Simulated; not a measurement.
# BaTiO3: stress in a strained cell, part 2 of 2

BaTiO3 is deformed so: equal xx and yy strain of +2 %. What stress and forces result, by LAPW, PAW and all-electron datasets made for the crystal?

DFT PBE; a database cell (COD). «Crystal datasets» are all-electron PAW datasets made for this crystal. The steps go on from the part before.

## 5. All-electron PAW on datasets made for the crystal

Input file input.yaml:

```yaml
crystal:
  lattice:
    - [4.063782, 0.0, 0.0]
    - [0.0, 2.893791, 2.8458]
    - [0.0, -2.893791, 2.8458]
  atoms:
    - { symbol: Ba, position: [0.0, 0.0, 0.0] }
    - { symbol: Ti, position: [0.5, 0.5079, 0.5079] }
    - { symbol: O, position: [0.0, 0.4921, 0.4921] }
    - { symbol: O, position: [0.5, 0.50251, 0.99371] }
    - { symbol: O, position: [0.5, 0.99371, 0.50251] }
kpoints:
  mp_grid: { grid: [8, 8, 8] }
scf:
  occupations: { method: fermi_dirac, width: 0.05 }
hamiltonian:
  xc: pbe
  pseudopotentials: { kind: all_electron, datasets: crystal }
output:
  forces: true
  stress: true
  eigenvalues: true
  efg: { contact_densities: true }
```

Started as:

```console
$ dft run input.yaml --threads 2 --pin off --max-ram 6144MiB --backend cpu --events-out ev --progress --plain --runs-dir out
```

The log of the run:

```text
hamiltonian.pseudopotentials.datasets: crystal makes datasets for this crystal and solves the spheres of its atoms anew in each pass: cutoff 520.0 eV, the density's 2080.0 eV; for an error of 0.50 meV an atom under PBE, 2.5 meV for the cell; an energy difference from a run of another recipe may be off by several times the error for the cell, under r2SCAN by more, where some 0.1 meV an atom stays at smaller errors; O in spheres of 0.905 Å, 6 of its electrons in bands; Ti in spheres of 1.064 Å, 12 of its electrons in bands; Ba in spheres of 1.376 Å, 10 of its electrons in bands
Ba: output.efg is read without spin–orbit coupling, which moves field gradients at and beside such atoms by some per cent and up to a factor of two; PAW files take it under magnetization.noncollinear and magnetization.spin_orbit
Engine: dft
Pseudopotentials: kind: all_electron
Pseudopotential: Ba, paw, valence charge 10, recommended cutoff 520 eV (normal), Koelling and Harmon's equation, gaussian nucleus
Pseudopotential: Ti, paw, valence charge 12, recommended cutoff 520 eV (normal), Koelling and Harmon's equation, gaussian nucleus
Pseudopotential: O, paw, valence charge 6, recommended cutoff 520 eV (normal), Koelling and Harmon's equation, gaussian nucleus
Functional definition: PBE
  parameter kappa = 0.804
  parameter beta = 0.06672455060314922
  exchange = pbe_x(kappa = kappa, mu = beta*pi^2/3)
  correlation = pbe_c(beta = beta)
Crystal: 5 atoms, lattice volume = 66.932 Å³
Basis set: ecut = 520 eV, 1815 PW (Γ), exchange–correlation on 64×64×64 points (8 copies of the dense FFT grid, shifted against one another)
Bands: 25, of which v1, the nominal top of the filled ones, is band 20 counted from 1 (19 counted from 0)
Symmetry: 4 space group operations
Space group: Amm2 (ITA 38), of the structure as read, at distance tolerance 4.1e-5 Å
k-points: 105 of 512 (time reversal used)
Non-local potential: Ba, projectors of the file, l = 0: 2, l = 1: 2, l = 2: 2, l = 3: 2
Non-local potential: Ti, projectors of the file, l = 0: 2, l = 1: 2, l = 2: 2
Non-local potential: O, projectors of the file, l = 0: 1, l = 1: 2
PAW form: soft (Blöchl's): semilocal exchange-correlation on the pseudo side does not see the compensation charge
PAW one-centre angular grid: Ba, 194 points (default); XC on its mesh's 1851 points in the sphere
PAW one-centre angular grid: Ti, 590 points (default); XC on its mesh's 1865 points in the sphere
PAW one-centre angular grid: O, 110 points (default); XC on its mesh's 1911 points in the sphere
Initial density: superposition of atomic densities (neutral atoms: chi_scale 0, normalization atom)
Initial wavefunctions: pseudopotential atomic-orbital guess
Functional: x = pbe(κ = 0.804, μ = 0.2195149727645171), c = pbe(β = 0.06672455060314922)
iter 1 solved again at ethr=6.94e-2 eV; its pass at ethr=1.00e-1 eV (dr2=2.77e1 eV) is discarded
SCF iter   1: F=—  HF=-250765.159793 eV  |F-HF|=—  |Δ(HF+E_count)|=         —  Δρ=1.96e-1  dr2=2.77e1  ethr=6.94e-2  ⟨swp⟩=2.2  Hψ=12944  notcnv=0
preconditioner: auto → Resta (q_TF=auto, 2.504 Å⁻¹)  ε∞=3.4  [insulator: Δε(μ)=6.078 eV  Ē_g=17.901 eV  σ=0.050 eV  W_gap=1.00  n_scr=18 (ndim 8)  ℏωp=28.0 eV  f_vac=0.000  D(μ)=0.00/eV (n_scr^D=0)  ε∞_Penn≈3.4]
SCF iter   2: F=—  HF=-250759.683867 eV  |F-HF|=—  |Δ(HF+E_count)|=    5.48e0  Δρ=1.13e-1  dr2=6.27e0  ethr=6.93e-2  ⟨swp⟩=4.0  Hψ=7005  notcnv=0  defer=7
SCF iter   3: F=—  HF=-250758.926031 eV  |F-HF|=—  |Δ(HF+E_count)|=   7.58e-1  Δρ=3.50e-2  dr2=9.77e-1  ethr=1.57e-2  ⟨swp⟩=3.1  Hψ=6118  notcnv=0  defer=15
SCF iter   4: F=—  HF=-250758.877750 eV  |F-HF|=—  |Δ(HF+E_count)|=   4.83e-2  Δρ=3.05e-2  dr2=7.07e-1  ethr=2.44e-3  ⟨swp⟩=4.3  Hψ=6505  notcnv=0  defer=3
SCF iter   5: F=—  HF=-250758.829811 eV  |F-HF|=—  |Δ(HF+E_count)|=   4.79e-2  Δρ=2.05e-2  dr2=3.47e-1  ethr=1.77e-3  ⟨swp⟩=2.0  Hψ=5252  notcnv=0  defer=2
iter 6 solved again at ethr=1.72e-5 eV; its pass at ethr=8.66e-4 eV (dr2=6.89e-3 eV) is discarded
SCF iter   6: F=—  HF=-250758.782973 eV  |F-HF|=—  |Δ(HF+E_count)|=   4.68e-2  Δρ=2.78e-3  dr2=6.42e-3  ethr=1.72e-5  ⟨swp⟩=4.2  Hψ=13724  notcnv=0  defer=11
SCF iter   7: F=—  HF=-250758.782291 eV  |F-HF|=—  |Δ(HF+E_count)|=   6.82e-4  Δρ=1.51e-3  dr2=1.26e-3  ethr=1.61e-5  ⟨swp⟩=3.4  Hψ=5860  notcnv=0  defer=16
SCF iter   8: F=—  HF=-250758.782094 eV  |F-HF|=—  |Δ(HF+E_count)|=   1.97e-4  Δρ=3.57e-4  dr2=6.46e-5  ethr=3.16e-6  ⟨swp⟩=3.1  Hψ=5525  notcnv=0  defer=4
SCF iter   9: F=—  HF=-250758.782091 eV  |F-HF|=—  |Δ(HF+E_count)|=   2.87e-6  Δρ=7.73e-5  dr2=4.60e-6  ethr=1.62e-7  ⟨swp⟩=3.7  Hψ=7013  notcnv=0  defer=2
SCF iter  10: F=—  HF=-250758.782098 eV  |F-HF|=—  |Δ(HF+E_count)|=   6.59e-6  Δρ=4.32e-5  dr2=1.51e-6  ethr=1.15e-8  ⟨swp⟩=3.2  Hψ=5898  notcnv=0  defer=2
SCF iter  11: F=—  HF=-250758.782098 eV  |F-HF|=—  |Δ(HF+E_count)|=   2.30e-7  Δρ=2.64e-5  dr2=6.23e-7  ethr=3.78e-9  ⟨swp⟩=2.0  Hψ=4736  notcnv=0  defer=1
SCF iter  12: F=-250758.782098 eV  HF=-250758.782098 eV  |F-HF|=1.89e-8  |Δ(HF+E_count)|=   3.52e-8  Δρ=5.25e-6  dr2=2.25e-8  ethr=1.56e-9  ⟨swp⟩=2.4  Hψ=4774  notcnv=0  defer=1
SCF 1 converged in 12 iterations: F = -250758.782097 eV  dr2 = 2.25e-8
  Residual-converged pass: ⟨swp⟩=5.0  Hψ=9373  notcnv=0  max |occ|·‖R‖ = 6.7e-6 eV (tolerance 6.7e-6 eV)  dr2=1.98e-8  dr2_onsite=4.12e-9  max |Δocc| = 7.4e-12
SCF converged after 12 iterations
Free energy (F): -250758.782097 eV
Harris-Foulkes:  -250758.782097 eV  (|F-HF|=1.89e-8)
Internal energy: -250758.782097 eV  (E = F + TS)
E sigma→0 (E₀):  -250758.782097 eV
Past the cutoff: the bands carry plane waves up to 1.75 times it, of which those up to 1.5 times it add -0.000115 eV an atom, each by itself; the spheres take 0.000062 eV an atom off the energy for waves past 1.75 times it
By the cutoff:   a pressure is off by up to 0.005 GPa (1.2 times the spheres' own share and the shells' term, over an atom's volume, and 0.004 GPa: a bound that held against runs at twice the plane waves)
Past the cutoffs: a stress includes 0.0008 GPa for waves and charges beyond them, in addition to the slope of what the spheres take
In the spheres:  the bands' charges fall short by 2.5e-6 e at most (sound up to 1e-3)
Fermi energy:    12.496419 eV
--- Per-component energies (eV) ---
  The terms above E_closure are by the made datasets' own strengths, without shells solved beside the bands.
--- Forces (eV/Å), atoms counted from 1 ---
  atom   1  Ba    -0.00000000     0.00000000     0.07741809
  atom   2  Ti    -0.00000000     0.00000000     0.28967160
  atom   3  O     -0.00000000     0.00000000     0.11904062
  atom   4  O      0.00000000     0.10529643    -0.24305273
  atom   5  O      0.00000000    -0.10529643    -0.24305273
  max |Σ_I F_I| component: 2.49e-5 eV/Å
--- Stress (GPa, compression-positive) ---
       -4.699506       0.000000       0.000000
        0.000000      -5.905610      -0.000000
        0.000000      -0.000000      -2.127775
  P = ⅓ Tr σ = -4.2443 GPa (-42.443 kbar)
--- PAW observables at the nuclei: V_zz in 10²¹ V/m², potentials from the cell's mean, atoms counted from 1 ---
  atom   1  Ba V_zz =    -1.129086   η = 0.5854   by run symmetry: allowed
            electrostatic potential = -9626.940859 V   contact ρ = 2065096.498035 e/Å³
  atom   2  Ti V_zz =    -0.482685   η = 0.0009   by run symmetry: allowed
            electrostatic potential = -2528.933909 V   contact ρ = 56837.816166 e/Å³
  atom   3  O  V_zz =    +3.035486   η = 0.0001   by run symmetry: allowed
            electrostatic potential = -627.384607 V   contact ρ = 2158.056615 e/Å³
  atom   4  O  V_zz =    +2.683715   η = 0.0678   by run symmetry: allowed
            electrostatic potential = -627.360327 V   contact ρ = 2158.104843 e/Å³
  atom   5  O  V_zz =    +2.683715   η = 0.0678   by run symmetry: allowed
            electrostatic potential = -627.360327 V   contact ρ = 2158.104843 e/Å³
--- Band table (eV; the first three rows and the last of 105) ---
  k-point 0: bands = ["-45.1159", "-21.3294", "-21.3148", "-21.3147", "-13.1810", "-5.1663", "-4.5067", "-4.4801", "1.6219", "1.6362", "1.6652", "9.2556", "9.2988", "9.3519", "10.5005", "10.5121", "10.5246", "11.3405", "11.3590", "11.4323", "13.3712", "13.3820"]
  k-point 1: bands = ["-45.1158", "-21.3331", "-21.3172", "-21.3145", "-13.1672", "-5.1660", "-4.5017", "-4.4752", "1.6562", "1.6569", "1.7022", "9.0554", "9.2642", "9.2804", "10.3109", "10.3414", "10.4452", "11.0277", "11.2466", "11.3077", "13.3989", "13.6538"]
  k-point 2: bands = ["-45.1155", "-21.3455", "-21.3192", "-21.3139", "-13.1334", "-5.2041", "-4.4758", "-4.4316", "1.7081", "1.7149", "1.8152", "8.4942", "9.1533", "9.1700", "9.9891", "10.0491", "10.2031", "10.3978", "11.0665", "11.1101", "13.4375", "14.2264"]
  k-point 104: bands = ["-45.1136", "-21.3666", "-21.3536", "-21.3517", "-12.9662", "-4.3387", "-4.2993", "-4.2908", "1.0138", "1.0197", "1.0274", "7.2365", "7.9053", "7.9544", "9.1898", "9.2023", "9.2888", "11.5585", "11.5698", "11.5927", "15.5116", "15.5627"]
```

Run time: 68 s. Hardware: 2 threads of Arm Neoverse V1, shared host; peak memory 1.8 GiB.

Result: pressure -4.24 GPa; gap on the k mesh 1.78 eV; largest force 0.290 eV/Å; Vzz Ba1 -1.13 (η = 0.59), Ti2 -0.48 (η = 0.00), O3 3.04 (η = 0.00), O4 2.68 (η = 0.07) (10²¹ V/m²).

## 6. Stress and forces compared

Stress (GPa, compression positive):

| method | xx | yy | zz | yz | xz | xy |
| --- | --- | --- | --- | --- | --- | --- |
| LAPW | -4.70 | -5.91 | -2.13 | 0.00 | 0.00 | 0.00 |
| PAW | -4.72 | -5.93 | -2.15 | 0.00 | 0.00 | 0.00 |
| crystal datasets | -4.70 | -5.91 | -2.13 | 0.00 | 0.00 | 0.00 |

Forces (eV/Å):

| atom | LAPW x | LAPW y | LAPW z | PAW x | PAW y | PAW z | crystal datasets x | crystal datasets y | crystal datasets z |
| --- | --- | --- | --- | --- | --- | --- | --- | --- | --- |
| Ba1 | 0.000 | 0.000 | 0.077 | 0.000 | 0.000 | 0.077 | 0.000 | 0.000 | 0.077 |
| Ti2 | 0.000 | 0.000 | 0.290 | 0.000 | 0.000 | 0.291 | 0.000 | 0.000 | 0.290 |
| O3 | 0.000 | 0.000 | 0.119 | 0.000 | 0.000 | 0.119 | 0.000 | 0.000 | 0.119 |
| O4 | 0.000 | 0.105 | -0.243 | 0.000 | 0.106 | -0.244 | 0.000 | 0.105 | -0.243 |
| O5 | 0.000 | -0.105 | -0.243 | 0.000 | -0.106 | -0.244 | 0.000 | -0.105 | -0.243 |

| method | pressure (GPa) | gap on the k mesh (eV) | largest force (eV/Å) | Vzz Ba1 (10²¹ V/m²) | Vzz Ti2 (10²¹ V/m²) | Vzz O3 (10²¹ V/m²) | SCF cycles, all passes |
| --- | --- | --- | --- | --- | --- | --- | --- |
| LAPW | -4.24 | 1.78 | 0.290 | – | – | – | 14 |
| PAW | -4.26 | 1.78 | 0.291 | -1.13 | -0.49 | 3.13 | 6 |
| crystal datasets | -4.24 | 1.78 | 0.290 | -1.13 | -0.48 | 3.04 | 12 |

## 7. Outcome

This closing draws on all 2 parts.

| quantity | value |
| --- | --- |
| pressure | LAPW -4.24, PAW -4.26, crystal datasets -4.24 GPa |
| largest shear or deviatoric stress (LAPW) | 2.12 GPa |

**Reading.** The largest part of the stress beyond the pressure is 2.12 GPa in size, in the zz component; the atoms are carried along and not relaxed. No run of the undeformed cell stands beside it, so the pressure holds what the given cell had before the change. PAW: stress within 0.02 GPa of LAPW, forces within 1 meV/Å. Crystal datasets: stress within 0.01 GPa of LAPW, forces within 1 meV/Å. Spin-orbit coupling is left out, though the cell holds Ba; in elements this heavy it can shift bands and gaps by tenths of an eV.
